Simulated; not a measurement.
# Ca: energies, forces and stress near the listed structure

Aim: see how energy, forces, stress and gap of Ca answer to moves of single atoms, further strains and shifts, swapped elements, distortions that keep the symmetry. Nothing is relaxed unless a step says so.

Method: DFT PBE, scalar-relativistic, plane waves, PAW.

**1. The starting structure**

Symmetry: I4/mmm, No. 139, tetragonal system. Conventional cell: a = 4.410 Å, b = 4.410 Å, c = 4.392 Å, α = 90.00°, β = 90.00°, γ = 90.00°. Around Ca (site symmetry 4/mmm) lie 8 Ca at 3.81 Å.

Coordinates:

```cif
data_structure
_symmetry_space_group_name_H-M 'P 1'
_symmetry_Int_Tables_number 1
_cell_length_a 3.8143
_cell_length_b 3.8143
_cell_length_c 3.8143
_cell_angle_alpha 109.360
_cell_angle_beta 109.360
_cell_angle_gamma 109.694
_cell_volume 42.72
loop_
_atom_site_label
_atom_site_type_symbol
_atom_site_fract_x
_atom_site_fract_y
_atom_site_fract_z
_atom_site_occupancy
Ca1 Ca 0.50000 0.50000 0.00000 1
```

The structure comes from the Materials Project (structure only).

**2. Substitution of an element, cell strained: Ca → Be, first probe**

Against the listed cell: Be takes all sites of Ca, and lengths are scaled by 0.727 as a first guess of the size; strain xx, yy, zz, yz, xz, xy = +2.8, +2.8, +4.3, +0.0, +0.0, +0.0 %.

File input.yaml:

```yaml
crystal:
  lattice:
    - [-1.6482262774, 1.6482262774, 1.6653897262]
    - [1.6482262774, -1.6482262774, 1.6653897262]
    - [1.6482262774, 1.6482262774, -1.6653897262]
  atoms:
    - { symbol: Be, position: [0.5, 0.5, 0.0] }
basis:
  ecutwfc: 420
kpoints:
  mp_grid: { grid: [8, 8, 8] }
hamiltonian:
  xc: pbe
scf:
  occupations: { method: gaussian, width: 0.1 }
output:
  forces: true
  stress: true
  eigenvalues: true
```

The log of the run, cut to the lines that bear on the results:

```text
Warning: RAYON_NUM_THREADS=1 ignored (pool sized by the plan → 1); use --threads N
[...]
Pseudopotentials: kind: paw
Pseudopotential: Be, paw, valence charge 2, recommended cutoff 420 eV (normal), Be.paw
Functional definition: PBE
[...]
Crystal: 1 atoms, lattice volume = 18.097 Å³
Basis set: ecut = 420 eV, 369 PW (Γ), exchange–correlation on 40×40×40 points (8 copies of the dense FFT grid, shifted against one another)
Bands: 5, of which v1, the nominal top of the filled ones, is band 1 counted from 1 (0 counted from 0)
Symmetry: 16 space group operations
Space group: I4/mmm (ITA 139), of the structure as read, at distance tolerance 2.6e-5 Å
k-points: 59 of 512
[...]
SCF iter   1: F=—  HF=-91.277409 eV  |F-HF|=—  |Δ(HF+E_count)|=         —  Δρ=4.85e-4  dr2=1.39e-5  ethr=1.77e-3  ⟨swp⟩=4.9  Hψ=2855  notcnv=0
[...]
SCF iter   6: F=-91.277414 eV  HF=-91.277414 eV  |F-HF|=1.14e-13  |Δ(HF+E_count)|=  2.21e-11  Δρ=4.73e-8  dr2=4.79e-13  ethr=1.00e-12  ⟨swp⟩=1.0  Hψ=807  notcnv=0
[...]
SCF converged after 6 iterations
Free energy (F): -91.277414 eV
[...]
E sigma→0 (E₀):  -91.276827 eV
Entropy (-TS):   -0.001173 eV (-1.173 meV/atom)
Fermi energy:    2.194916 eV
[...]
--- Forces (eV/Å), atoms counted from 1 ---
  atom   1  Be     0.00000000     0.00000000     0.00000000
[...]
--- Stress (GPa, compression-positive) ---
      -23.305773       0.000000       0.000000
        0.000000     -23.305773       0.000000
        0.000000      -0.000000     -23.319183
  P = ⅓ Tr σ = -23.3102 GPa (-233.102 kbar)
--- Band table (eV; the first three rows and the last of 59) ---
  k-point 0: bands = ["-4.9664", "12.2538", "12.2857", "12.2857", "21.0226"]
[...]
```

Run time: 0.65 s. Hardware: 1 thread of an x86-64 CPU, shared host; peak memory 0.31 GiB.

**3. Substitution of an element, cell strained: Ca → Be**

input.yaml: that of step 2 with these lines changed.

```diff
@@ -10,3 +10,3 @@
 kpoints:
-  mp_grid: { grid: [8, 8, 8] }
+  mp_grid: { grid: [18, 18, 18] }
 hamiltonian:
```

The log of the run, cut to the lines that bear on the results:

```text
Warning: RAYON_NUM_THREADS=1 ignored (pool sized by the plan → 1); use --threads N
[...]
[... 3 set-up lines as earlier in the session ...]
[...]
Crystal: 1 atoms, lattice volume = 18.097 Å³
Basis set: ecut = 420 eV, 369 PW (Γ), exchange–correlation on 40×40×40 points (8 copies of the dense FFT grid, shifted against one another)
Bands: 5, of which v1, the nominal top of the filled ones, is band 1 counted from 1 (0 counted from 0)
[... 2 set-up lines as earlier in the session ...]
k-points: 480 of 5832
[...]
SCF iter   1: F=—  HF=-91.272307 eV  |F-HF|=—  |Δ(HF+E_count)|=         —  Δρ=4.60e-4  dr2=1.17e-5  ethr=1.77e-3  ⟨swp⟩=5.0  Hψ=23448  notcnv=0
[...]
SCF iter   6: F=-91.272292 eV  HF=-91.272292 eV  |F-HF|=1.14e-13  |Δ(HF+E_count)|=  5.83e-12  Δρ=4.78e-8  dr2=4.93e-13  ethr=1.36e-12  ⟨swp⟩=1.0  Hψ=6059  notcnv=0
[...]
SCF converged after 6 iterations
Free energy (F): -91.272292 eV
[...]
E sigma→0 (E₀):  -91.271105 eV
Entropy (-TS):   -0.002375 eV (-2.375 meV/atom)
Fermi energy:    2.230908 eV
[...]
--- Forces (eV/Å), atoms counted from 1 ---
  atom   1  Be     0.00000000    -0.00000000     0.00000000
[...]
--- Stress (GPa, compression-positive) ---
      -23.285895       0.000000       0.000000
        0.000000     -23.285895       0.000000
        0.000000       0.000000     -22.519403
  P = ⅓ Tr σ = -23.0304 GPa (-230.304 kbar)
--- Band table (eV; the first three rows and the last of 480) ---
  k-point 0: bands = ["-4.9663", "12.2533", "12.2865", "12.2865", "21.0226"]
[...]
```

Run time: 3 s. Hardware: 1 thread of an x86-64 CPU, shared host; peak memory 0.4 GiB.

**4. A change within the space group**

Against the listed cell: strain xx, yy, zz, yz, xz, xy = -3.1, -3.1, -0.1, +0.0, +0.0, +0.0 %.

File input.yaml:

```yaml
crystal:
  lattice:
    - [-2.1378799979, 2.1378799979, 2.1949508692]
    - [2.1378799979, -2.1378799979, 2.1949508692]
    - [2.1378799979, 2.1378799979, -2.1949508692]
  atoms:
    - { symbol: Ca, position: [0.5, 0.5, 0.0] }
basis:
  ecutwfc: 420
kpoints:
  mp_grid: { grid: [14, 14, 14] }
hamiltonian:
  xc: pbe
scf:
  occupations: { method: gaussian, width: 0.1 }
output:
  forces: true
  stress: true
  eigenvalues: true
  populations: true
```

The log of the run, cut to the lines that bear on the results:

```text
Warning: RAYON_NUM_THREADS=1 ignored (pool sized by the plan → 1); use --threads N
[...]
[... 1 set-up line as earlier in the session ...]
Pseudopotential: Ca, paw, valence charge 10, recommended cutoff 420 eV (normal), Ca.paw
[... 1 set-up line as earlier in the session ...]
[...]
Crystal: 1 atoms, lattice volume = 40.128 Å³
Basis set: ecut = 420 eV, 775 PW (Γ), exchange–correlation on 50×50×50 points (8 copies of the dense FFT grid, shifted against one another)
Bands: 9, of which v1, the nominal top of the filled ones, is band 5 counted from 1 (4 counted from 0)
[... 1 set-up line as earlier in the session ...]
Space group: I4/mmm (ITA 139), of the structure as read, at distance tolerance 3.4e-5 Å
k-points: 244 of 2744
[...]
SCF iter   1: F=—  HF=-1816.842119 eV  |F-HF|=—  |Δ(HF+E_count)|=         —  Δρ=1.08e-3  dr2=3.72e-4  ethr=1.77e-3  ⟨swp⟩=6.1  Hψ=18351  notcnv=0
[...]
SCF iter   6: F=-1816.842272 eV  HF=-1816.842272 eV  |F-HF|=3.92e-10  |Δ(HF+E_count)|=   6.78e-9  Δρ=1.26e-6  dr2=5.16e-10  ethr=9.82e-11  ⟨swp⟩=1.7  Hψ=6769  notcnv=0
[...]
SCF converged after 6 iterations
Free energy (F): -1816.842272 eV
[...]
E sigma→0 (E₀):  -1816.838271 eV
Entropy (-TS):   -0.008003 eV (-8.003 meV/atom)
Fermi energy:    5.364109 eV
[...]
--- Forces (eV/Å), atoms counted from 1 ---
  atom   1  Ca     0.00000000     0.00000000    -0.00000000
[...]
--- Stress (GPa, compression-positive) ---
        0.821259      -0.000000      -0.000000
       -0.000000       0.821259       0.000000
        0.000000       0.000000       0.923821
  P = ⅓ Tr σ = 0.8554 GPa (8.554 kbar)
--- Band table (eV; the first three rows and the last of 244) ---
  k-point 0: bands = ["-36.5935", "-17.5038", "-17.5038", "-17.4975", "1.1968", "7.6823", "7.6823", "7.8035", "8.7459"]
[...]
--- Löwdin populations: 1 site ---
  site symbol       q [e]
     0     Ca      9.4997
  spilling = 0.050035 (of n_electrons = 10.000000)
```

It took 6.8 s on 1 thread of an x86-64 CPU, shared host; peak memory 0.41 GiB.

By site:

| atom | Löwdin electrons |
| --- | --- |
| Ca1 | 9.50 |

The Löwdin counts miss 0.50 of the 10 electrons, which the atomic orbitals do not span, so they are no charges.

**5. A change within the space group**

What differs from the listed cell: strain xx, yy, zz, yz, xz, xy = -1.2, -1.2, -4.2, +0.0, +0.0, +0.0 %.

File input.yaml:

```yaml
crystal:
  lattice:
    - [-2.1787203927, 2.1787203927, 2.1038560268]
    - [2.1787203927, -2.1787203927, 2.1038560268]
    - [2.1787203927, 2.1787203927, -2.1038560268]
  atoms:
    - { symbol: Ca, position: [0.5, 0.5, 0.0] }
basis:
  ecutwfc: 420
kpoints:
  mp_grid: { grid: [14, 14, 14] }
hamiltonian:
  xc: pbe
scf:
  occupations: { method: gaussian, width: 0.1 }
output:
  forces: true
  stress: true
  eigenvalues: true
```

The log of the run, cut to the lines that bear on the results:

```text
Warning: RAYON_NUM_THREADS=1 ignored (pool sized by the plan → 1); use --threads N
[...]
[... 3 set-up lines as earlier in the session ...]
[...]
Crystal: 1 atoms, lattice volume = 39.947 Å³
Basis set: ecut = 420 eV, 767 PW (Γ), exchange–correlation on 50×50×50 points (8 copies of the dense FFT grid, shifted against one another)
Bands: 9, of which v1, the nominal top of the filled ones, is band 5 counted from 1 (4 counted from 0)
[... 2 set-up lines as earlier in the session ...]
k-points: 244 of 2744
[...]
SCF iter   1: F=—  HF=-1816.841242 eV  |F-HF|=—  |Δ(HF+E_count)|=         —  Δρ=1.16e-3  dr2=5.18e-4  ethr=1.77e-3  ⟨swp⟩=6.1  Hψ=18330  notcnv=0
[...]
SCF iter   6: F=-1816.841359 eV  HF=-1816.841359 eV  |F-HF|=2.10e-10  |Δ(HF+E_count)|=   9.06e-9  Δρ=1.30e-6  dr2=6.67e-10  ethr=1.04e-10  ⟨swp⟩=1.1  Hψ=6759  notcnv=0
[...]
SCF converged after 6 iterations
Free energy (F): -1816.841359 eV
[...]
E sigma→0 (E₀):  -1816.837524 eV
Entropy (-TS):   -0.007669 eV (-7.669 meV/atom)
Fermi energy:    5.396670 eV
[...]
--- Forces (eV/Å), atoms counted from 1 ---
  atom   1  Ca     0.00000000    -0.00000000     0.00000000
[...]
--- Stress (GPa, compression-positive) ---
        0.973648       0.000000       0.000000
        0.000000       0.973648      -0.000000
       -0.000000      -0.000000       0.878645
  P = ⅓ Tr σ = 0.9420 GPa (9.420 kbar)
--- Band table (eV; the first three rows and the last of 244) ---
  k-point 0: bands = ["-36.5497", "-17.4632", "-17.4542", "-17.4542", "1.2220", "7.6512", "7.8202", "7.8202", "8.7569"]
[...]
```

Wall time 4.1 s (1 thread of an x86-64 CPU, shared host); peak memory 0.43 GiB.

**6. A distortion that keeps the symmetry**

Against the listed cell: strain xx, yy, zz, yz, xz, xy = -1.2, -1.2, +1.8, +0.0, +0.0, +0.0 %.

File input.yaml:

```yaml
crystal:
  lattice:
    - [-2.1778162587, 2.1778162587, 2.2347225084]
    - [2.1778162587, -2.1778162587, 2.2347225084]
    - [2.1778162587, 2.1778162587, -2.2347225084]
  atoms:
    - { symbol: Ca, position: [0.5, 0.5, 0.0] }
basis:
  ecutwfc: 420
kpoints:
  mp_grid: { grid: [14, 14, 14] }
hamiltonian:
  xc: pbe
scf:
  occupations: { method: gaussian, width: 0.1 }
output:
  forces: true
  stress: true
  eigenvalues: true
```

The log of the run, cut to the lines that bear on the results:

```text
Warning: RAYON_NUM_THREADS=1 ignored (pool sized by the plan → 1); use --threads N
[...]
[... 3 set-up lines as earlier in the session ...]
[...]
Crystal: 1 atoms, lattice volume = 42.396 Å³
Basis set: ecut = 420 eV, 831 PW (Γ), exchange–correlation on 54×54×54 points (8 copies of the dense FFT grid, shifted against one another)
Bands: 9, of which v1, the nominal top of the filled ones, is band 5 counted from 1 (4 counted from 0)
[... 1 set-up line as earlier in the session ...]
Space group: I4/mmm (ITA 139), of the structure as read, at distance tolerance 3.5e-5 Å
k-points: 244 of 2744
[...]
SCF iter   1: F=—  HF=-1816.847338 eV  |F-HF|=—  |Δ(HF+E_count)|=         —  Δρ=1.07e-3  dr2=5.46e-4  ethr=1.77e-3  ⟨swp⟩=6.1  Hψ=18298  notcnv=0
[...]
SCF iter   6: F=-1816.847379 eV  HF=-1816.847379 eV  |F-HF|=3.04e-10  |Δ(HF+E_count)|=   5.89e-9  Δρ=9.52e-7  dr2=2.16e-10  ethr=9.17e-11  ⟨swp⟩=1.2  Hψ=6804  notcnv=0
[...]
SCF converged after 6 iterations
Free energy (F): -1816.847379 eV
[...]
E sigma→0 (E₀):  -1816.843176 eV
Entropy (-TS):   -0.008406 eV (-8.406 meV/atom)
Fermi energy:    4.969956 eV
[...]
--- Forces (eV/Å), atoms counted from 1 ---
  atom   1  Ca     0.00000000     0.00000000     0.00000000
[...]
--- Stress (GPa, compression-positive) ---
       -0.134634      -0.000000       0.000000
       -0.000000      -0.134634      -0.000000
       -0.000000      -0.000000      -0.033038
  P = ⅓ Tr σ = -0.1008 GPa (-1.008 kbar)
--- Band table (eV; the first three rows and the last of 244) ---
  k-point 0: bands = ["-37.1231", "-18.0400", "-18.0400", "-18.0350", "0.9026", "7.2100", "7.2100", "7.3221", "8.2184"]
[...]
```

Run time: 5.8 s. Hardware: 1 thread of an x86-64 CPU, shared host; peak memory 0.43 GiB.

(Continued in part 2 of 2.)
